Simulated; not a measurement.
# NaScSe2: stress in a strained cell

NaScSe2 is deformed so: zz strain of -2 %. What stress and forces result, by LAPW, PAW and all-electron datasets made for the crystal?

Program: an electronic-structure code. Level of theory: DFT PBEsol, scalar-relativistic. These are calculated values, not measurements.

## (1) The structure to begin with

The structure is trigonal, space group R-3m (No. 166). The conventional cell has a = 3.919 Å, b = 3.919 Å, c = 20.708 Å, α = 90.00°, β = 90.00°, γ = 120.00°. Na (site symmetry -3m) is surrounded by 6 Se at 2.98 Å. Sc (site symmetry -3m) has 6 Se at 2.72 Å in its first shell of neighbours. Around Se (site symmetry 3m) lie 3 Sc at 2.72 Å and 3 Na at 2.98 Å.

Coordinates:

```
Na Sc Se
1.0
     1.95955    1.13135    6.90267
    -1.95955    1.13135    6.90267
     0.00000   -2.26269    6.90267
Na Sc Se
1 1 2
Direct
  0.00000 0.00000 0.00000
  0.50000 0.50000 0.50000
  0.23958 0.23958 0.23958
  0.76042 0.76042 0.76042
```

Atoms are numbered in the order of the input: Na1, Sc2, Se3, Se4.

## (2) The deformed structure

Space group R-3m before, R-3m after.

## (3) Full-potential LAPW

Input file input.yaml:

```yaml
crystal:
  lattice:
    - [1.9595499654, 1.1313467, 6.7646166]
    - [-1.9595499654, 1.1313467, 6.7646166]
    - [0.0, -2.2626934, 6.7646166]
  atoms:
    - { symbol: Na, position: [0.0, 0.0, 0.0] }
    - { symbol: Sc, position: [0.5, 0.5, 0.5] }
    - { symbol: Se, position: [0.23958, 0.23958, 0.23958] }
    - { symbol: Se, position: [0.76042, 0.76042, 0.76042] }
kpoints:
  mp_grid: { grid: [7, 7, 7] }
  band_path:
    path:
      - [0.0, 0.0, 0.0]
      - [0.5, 0.5, 0.5]
      - [0.8146861262, 0.1853138738, 0.5]
      - [0.5, -0.1853138738, 0.1853138738]
      - [0.5, 0.0, 0.0]
      - [0.0, 0.0, 0.0]
      - [0.3426569369, -0.3426569369, 0.0]
      - [0.6573430631, 0.0, 0.3426569369]
      - [0.5, 0.0, 0.5]
    npoints: 5
scf:
  occupations: { method: fermi_dirac, width: 0.02 }
hamiltonian:
  xc: pbesol
  pseudopotentials: { kind: all_electron, lapw: { basis_error: 0.001 } }
output:
  forces: true
  stress: true
  eigenvalues: true
```

The run is started by

```bash
$ dft run input.yaml --threads 1 --pin off --max-ram 4096MiB --backend cpu --events-out ev --progress --plain --runs-dir out
```

What it wrote, cut to the lines that bear on the results:

```text
LAPW: plane waves up to 7.828 Å⁻¹, error target 1.0e-3 eV per atom; small_component_spin mean_spin; Na in spheres of 1.367 Å, 9 of its electrons in bands, Dirac shells []; Sc in spheres of 1.367 Å, 11 of its electrons in bands, Dirac shells []; Se in spheres of 1.336 Å, 24 of its [...]
Pseudopotentials: kind: all_electron
Pseudopotential: Na, LAPW, valence charge 9, Koelling and Harmon's equation, gaussian nucleus
Pseudopotential: Sc, LAPW, valence charge 11, Koelling and Harmon's equation, gaussian nucleus
Pseudopotential: Se, LAPW, valence charge 24, Koelling and Harmon's equation, gaussian nucleus
Functional definition: PBEsol
[...]
Crystal: 4 atoms, lattice volume = 89.980 Å³
Basis set: ecut = 233.46056866359405 eV, 713 PW (Γ), FFT grids on a1−a3, a2−a3, a3, exchange–correlation at level 2
Bands: 41, of which v1, the nominal top of the filled ones, is band 34 counted from 1 (33 counted from 0)
Symmetry: 12 space group operations
Space group: R-3m (ITA 166), of the structure as read, at distance tolerance 4.5e-5 Å
k-points: 44 of 343
[...]
SCF iter   1: F=—  HF=-157349.189950 eV  |F-HF|=—  |Δ(HF+E_count)|=         —  Δρ=2.90e-2  dr2=1.43e0  ethr=2.10e-3  ⟨swp⟩=2.0  Hψ=11894  notcnv=0
[...]
the basis was enlarged: its passes take 366.8 KiB over the memory plan, 1 of 1 planned eigensolver slots
[...]
SCF iter  10: F=-157348.651457 eV  HF=-157348.651457 eV  |F-HF|=9.81e-9  |Δ(HF+E_count)|=   1.29e-8  Δρ=3.48e-6  dr2=1.67e-8  ethr=2.10e-10  ⟨swp⟩=2.0  Hψ=5412  notcnv=0
[...]
NSCF: frozen V_eff on 41 k-points
SCF converged after 10 iterations
Free energy (F): -157348.651457 eV
[...]
E sigma→0 (E₀):  -157348.651457 eV
Fermi energy:    8.317575 eV
[...]
--- Forces (eV/Å), atoms counted from 1 ---
  atom   1  Na     0.00000000     0.00000000     0.00000000
  atom   2  Sc    -0.00000000     0.00000000     0.00000000
  atom   3  Se    -0.00000000     0.00000000     0.03768047
  atom   4  Se     0.00000000    -0.00000000    -0.03768047
[...]
--- Stress (GPa, compression-positive) ---
       -0.658982       0.000000      -0.000000
        0.000000      -0.658982       0.000000
       -0.000000       0.000000       0.707547
  P = ⅓ Tr σ = -0.2035 GPa (-2.035 kbar)
--- Band table (eV; the first three rows and the last of 44) ---
[...]
```

Wall time 33 s (1 thread of Intel Xeon Platinum 8488C (Sapphire Rapids), shared host); peak memory 0.55 GiB.

This run gives: pressure -0.20 GPa; gap 1.25 eV, indirect from Γ to F; largest force 0.038 eV/Å.

## (4) PAW with frozen cores

Input file input.yaml:

```yaml
crystal:
  lattice:
    - [1.9595499654, 1.1313467, 6.7646166]
    - [-1.9595499654, 1.1313467, 6.7646166]
    - [0.0, -2.2626934, 6.7646166]
  atoms:
    - { symbol: Na, position: [0.0, 0.0, 0.0] }
    - { symbol: Sc, position: [0.5, 0.5, 0.5] }
    - { symbol: Se, position: [0.23958, 0.23958, 0.23958] }
    - { symbol: Se, position: [0.76042, 0.76042, 0.76042] }
kpoints:
  mp_grid: { grid: [7, 7, 7] }
scf:
  occupations: { method: fermi_dirac, width: 0.02 }
hamiltonian:
  xc: pbesol
  pseudopotentials: { kind: paw }
output:
  forces: true
  stress: true
  eigenvalues: true
  efg: { contact_densities: true }
  write_density: true
  write_potential: true
  elf: true
  volumetric_format: npy
```

The run is started by

```bash
$ dft run input.yaml --threads 1 --pin off --max-ram 4096MiB --backend cpu --events-out ev --progress --plain --runs-dir out
```

What it wrote:

```text
basis.fft_grid_basis auto: the FFT boxes are laid along the combinations [[1, -1, 0], [0, 1, 0], [0, -1, 1]] of the cell's own vectors, 3.919, 7.133 and 3.919 Å long. The dense box has 27×48×27 points. Along the cell's own vectors, as sized, it would have 48×48×48, 3.16 times as many. Of the 12 symmetry operations that the crystal satisfies within crystal.symmetry.tolerance (time reversal apart; of a slab, those that keep its plane) the dense box along the cell's own vectors carries 12, and the one as laid loses 8 of those. basis.fft_grid_basis: typed keeps the cell's own vectors: state it where this run's energies or levels are differenced outside the engine with another run's, or held beside a run that keeps those vectors. Those combinations have planes normal to reciprocal vector 3, as the cell's own vectors have. Each planar average written beside output.write_density, output.write_potential has a row for each plane of the box: 27. The volumetric files lie along those combinations, not along the cell's own vectors: a cube or XSF file states them, and fields.json those of NumPy files.
Engine: dft
Pseudopotentials: kind: paw
Pseudopotential: Na, paw, valence charge 9, recommended cutoff 420 eV (normal)
Pseudopotential: Sc, paw, valence charge 11, recommended cutoff 420 eV (normal)
Pseudopotential: Se, paw, valence charge 16, recommended cutoff 420 eV (normal)
[... 1 set-up line as earlier in the session ...]
  exchange = pbesol_x
  correlation = pbesol_c
Crystal: 4 atoms, lattice volume = 89.980 Å³
Basis set: ecut = 420 eV, 1763 PW (Γ), FFT grids on a1−a2, a2, −a2+a3, exchange–correlation on 54×96×54 points (8 copies of the dense FFT grid, shifted against one another)
Bands: 32, of which v1, the nominal top of the filled ones, is band 26 counted from 1 (25 counted from 0)
[... 2 set-up lines as earlier in the session ...]
k-points: 44 of 343
Non-local potential: Na, projectors of the file, l = 0: 3, l = 1: 2, l = 2: 1
Non-local potential: Sc, projectors of the file, l = 0: 3, l = 1: 2, l = 2: 3, l = 3: 1
Non-local potential: Se, projectors of the file, l = 0: 2, l = 1: 2, l = 2: 3, l = 3: 1
PAW form: soft (Blöchl's): semilocal exchange-correlation on the pseudo side does not see the compensation charge
PAW frozen core: Na, regenerated for the run's functional, and the local potential with it (the file was generated under x = pbe(κ = 0.804, μ = 0.2195149727645171), c = pbe(β = 0.06672455060314922))
PAW frozen core: Sc, regenerated for the run's functional, and the local potential with it (the file was generated under x = pbe(κ = 0.804, μ = 0.2195149727645171), c = pbe(β = 0.06672455060314922))
PAW frozen core: Se, regenerated for the run's functional, and the local potential with it (the file was generated under x = pbe(κ = 0.804, μ = 0.2195149727645171), c = pbe(β = 0.06672455060314922))
PAW one-centre angular grid: Na, 110 points (default); XC on 64 Gauss nodes
PAW one-centre angular grid: Sc, 590 points (default); XC on 64 Gauss nodes
PAW one-centre angular grid: Se, 590 points (default); XC on 64 Gauss nodes
Initial density: superposition of atomic densities (neutral atoms: chi_scale 0, normalization atom), corrected by the library's trained network
Initial wavefunctions: pseudopotential atomic-orbital guess
Functional: x = pbesol(κ = 0.804, μ = 0.12345679012345678), c = pbesol(β = 0.046)
SCF iter   1: F=—  HF=-14442.026580 eV  |F-HF|=—  |Δ(HF+E_count)|=         —  Δρ=2.77e-3  dr2=6.81e-3  ethr=1.77e-3  ⟨swp⟩=6.1  Hψ=5045  notcnv=0  defer=3
preconditioner: auto → Resta (q_TF=auto, 2.490 Å⁻¹)  ε∞=4.9  [insulator: Δε(μ)=1.261 eV  Ē_g=7.970 eV  σ=0.020 eV  W_gap=1.00  n_scr=28 (ndim 8)  ℏωp=15.7 eV  f_vac=0.042  D(μ)=0.00/eV (n_scr^D=0)  ε∞_Penn≈4.9]
SCF iter   2: F=—  HF=-14442.024580 eV  |F-HF|=—  |Δ(HF+E_count)|=   2.00e-3  Δρ=1.34e-3  dr2=1.76e-3  ethr=1.31e-5  ⟨swp⟩=2.0  Hψ=3121  notcnv=0  defer=47
SCF iter   3: F=—  HF=-14442.024398 eV  |F-HF|=—  |Δ(HF+E_count)|=   1.82e-4  Δρ=4.29e-4  dr2=1.87e-4  ethr=3.38e-6  ⟨swp⟩=2.0  Hψ=1959  notcnv=0  defer=47
SCF iter   4: F=—  HF=-14442.024427 eV  |F-HF|=—  |Δ(HF+E_count)|=   2.89e-5  Δρ=9.14e-5  dr2=9.53e-6  ethr=3.59e-7  ⟨swp⟩=2.0  Hψ=1711  notcnv=0  defer=47
SCF iter   5: F=—  HF=-14442.024403 eV  |F-HF|=—  |Δ(HF+E_count)|=   2.40e-5  Δρ=4.71e-5  dr2=2.58e-6  ethr=1.83e-8  ⟨swp⟩=2.0  Hψ=1976  notcnv=0  defer=47
SCF iter   6: F=—  HF=-14442.024403 eV  |F-HF|=—  |Δ(HF+E_count)|=   3.93e-7  Δρ=1.08e-5  dr2=1.17e-7  ethr=4.97e-9  ⟨swp⟩=2.0  Hψ=2009  notcnv=0  defer=47
SCF iter   7: F=-14442.024403 eV  HF=-14442.024403 eV  |F-HF|=2.01e-9  |Δ(HF+E_count)|=   9.38e-8  Δρ=2.49e-6  dr2=4.47e-9  ethr=1.92e-10  ⟨swp⟩=11.3  Hψ=9237  notcnv=0
SCF 1 converged in 7 iterations: F = -14442.024403 eV  dr2 = 4.47e-9
SCF converged after 7 iterations
Free energy (F): -14442.024403 eV
Harris-Foulkes:  -14442.024403 eV  (|F-HF|=2.01e-9)
Internal energy: -14442.024403 eV  (E = F + TS)
E sigma→0 (E₀):  -14442.024403 eV
Fermi energy:    7.973250 eV
--- Per-component energies (eV) ---
  E_band       = -1125.863846
  E_kinetic    = 622.585045
  E_local      = -7012.230988  (includes V_loc(G=0)·N_el)
  E_nonlocal   = -989.752027
  E_hartree    = 3173.775235
  E_xc         = -351.555550
  E_vxc        = -378.561942  (∫ρ·V_xc dr)
  E_paw        = -4918.976204  (= ΣΔE_a)
  E_vpaw       = 284.544802  (= ΣTr[D̂ρ^β])
  E_aug_tail   = -0.001217  (compensation charges beyond the density's cutoff)
  E_ewald      = -4968.069319
  E_core_change = 2.200620  (= ΣΔE_core)
  E_smearing   = -0.000000  (= −TS)
  E_closure    = 0.000000  (closes the sum)
  Σ components = -14442.024403   (vs F -14442.024403, Δ=0.00e0)
--- Forces (eV/Å), atoms counted from 1 ---
  atom   1  Na    -0.00000000    -0.00000000    -0.00000000
  atom   2  Sc     0.00000000     0.00000000     0.00000000
  atom   3  Se     0.00000000    -0.00000000     0.03744170
  atom   4  Se    -0.00000000     0.00000000    -0.03744170
  max |Σ_I F_I| component: 6.94e-18 eV/Å
--- Stress (GPa, compression-positive) ---
       -0.665749       0.000000      -0.000000
        0.000000      -0.665749       0.000000
       -0.000000       0.000000       0.701477
  P = ⅓ Tr σ = -0.2100 GPa (-2.100 kbar)
--- PAW observables at the nuclei: V_zz in 10²¹ V/m², potentials from the cell's mean, atoms counted from 1 ---
  atom   1  Na V_zz =    -0.179976   η = 0.0000   by run symmetry: allowed
            electrostatic potential = -979.178055 V   contact ρ = 5876.279581 e/Å³
  atom   2  Sc V_zz =    +0.049182   η = 0.0000   by run symmetry: allowed
            electrostatic potential = -2366.249836 V   contact ρ = 48426.542559 e/Å³
  atom   3  Se V_zz =    -0.767444   η = 0.0000   by run symmetry: allowed
            electrostatic potential = -4709.598601 V   contact ρ = 262387.975035 e/Å³
  atom   4  Se V_zz =    -0.767444   η = 0.0000   by run symmetry: allowed
            electrostatic potential = -4709.598601 V   contact ρ = 262387.975035 e/Å³
--- Band table (eV; the first three rows and the last of 44) ---
  k-point 0: bands = ["-43.5142", "-41.9010", "-39.0962", "-39.0962", "-39.0960", "-39.0960", "-39.0900", "-39.0900", "-39.0896", "-39.0896", "-39.0883", "-39.0882", "-20.6246", "-20.5766", "-20.5766", "-15.6048", "-15.5984", "-15.5984", "-5.3412", "-4.3940", "3.2278", "5.5112", "5.5112", "7.0198", "7.3413", "7.3413", "9.2620", "9.2620", "9.5713", "10.8108", "11.4234", "11.4234"]
  k-point 1: bands = ["-43.5141", "-41.9003", "-39.0962", "-39.0961", "-39.0960", "-39.0960", "-39.0900", "-39.0900", "-39.0896", "-39.0896", "-39.0883", "-39.0882", "-20.6217", "-20.5893", "-20.5793", "-15.6038", "-15.6024", "-15.5993", "-5.1971", "-4.3730", "3.4581", "5.0581", "5.5417", "6.2207", "6.9662", "7.0743", "9.2595", "9.6221", "9.7417", "10.7618", "11.2923", "11.8269"]
  k-point 2: bands = ["-43.5138", "-41.8989", "-39.0961", "-39.0961", "-39.0959", "-39.0954", "-39.0900", "-39.0899", "-39.0897", "-39.0895", "-39.0882", "-39.0881", "-20.6188", "-20.6140", "-20.5854", "-15.6115", "-15.6014", "-15.6013", "-4.8413", "-4.3269", "3.9766", "4.4350", "4.7491", "5.5877", "6.4257", "6.5432", "9.0610", "10.0118", "10.1339", "10.7910", "11.2601", "12.9495"]
  k-point 43: bands = ["-43.5141", "-41.9003", "-39.0962", "-39.0961", "-39.0960", "-39.0960", "-39.0900", "-39.0900", "-39.0897", "-39.0896", "-39.0883", "-39.0882", "-20.6217", "-20.5893", "-20.5793", "-15.6040", "-15.6024", "-15.5993", "-5.0787", "-4.5303", "4.2494", "4.6303", "5.5904", "6.1403", "6.2795", "6.8709", "9.1965", "9.6089", "10.0442", "10.6702", "11.4203", "13.2888"]
```

Wall time 7.8 s (1 thread of Intel Xeon Platinum 8488C (Sapphire Rapids), shared host); peak memory 0.55 GiB.

Result: pressure -0.21 GPa; gap on the k mesh 1.28 eV (an odd mesh misses the zone boundary); largest force 0.037 eV/Å; Vzz Na1 -0.18 (η = 0.00), Sc2 0.05 (η = 0.00), Se3 -0.77 (η = 0.00) (10²¹ V/m²).

The fields are shown in the conventional cell of this run's space group, carried over from its grid by interpolation.

Density in a lattice plane of the grid's cell (edges 3.92 and 20.29 Å, at 0.000 of the third edge), which holds Na and Sc and Se.

Ten even steps from '0' (0.02 e/Å³) to '9' (29.98 e/Å³):
```
000000
000000
000000
000000
900000
000000
000000
000000
000000
200000
000000
000000
000000
000000
900000
000000
000000
000000
000000
600000
```
Columns run along the first of these edges and rows up along the second, over one cell in 6 and 20 even steps from the bottom left corner. Atoms in the plane (fractional): Na at (0.00, 0.00), Sc at (0.00, 0.50), Se at (0.00, 0.24), Se at (0.00, 0.76).

ELF in the same plane.

Ten even steps from '0' (0.00) to '9' (0.81):
```
005850
028982
211111
994049
298189
992029
000000
027972
117871
080208
117871
027972
000000
992029
298189
994049
211111
028982
005850
160006
```
Columns run along the first of these edges and rows up along the second, over one cell in 6 and 20 even steps from the bottom left corner. Atoms in the plane (fractional): Na at (0.00, 0.00), Sc at (0.00, 0.50), Se at (0.00, 0.24), Se at (0.00, 0.76).

Both are smooth fields of the valence electrons: close to the nuclei they are not physical.

Maxima of ELF outside the ion cores: 0.83 in the shell around Se, 0.9 Å from Se; 0.83 beside Se, off the lines to its neighbours, 1.0 Å from Se.

(Part 1 of 2 ends here.)
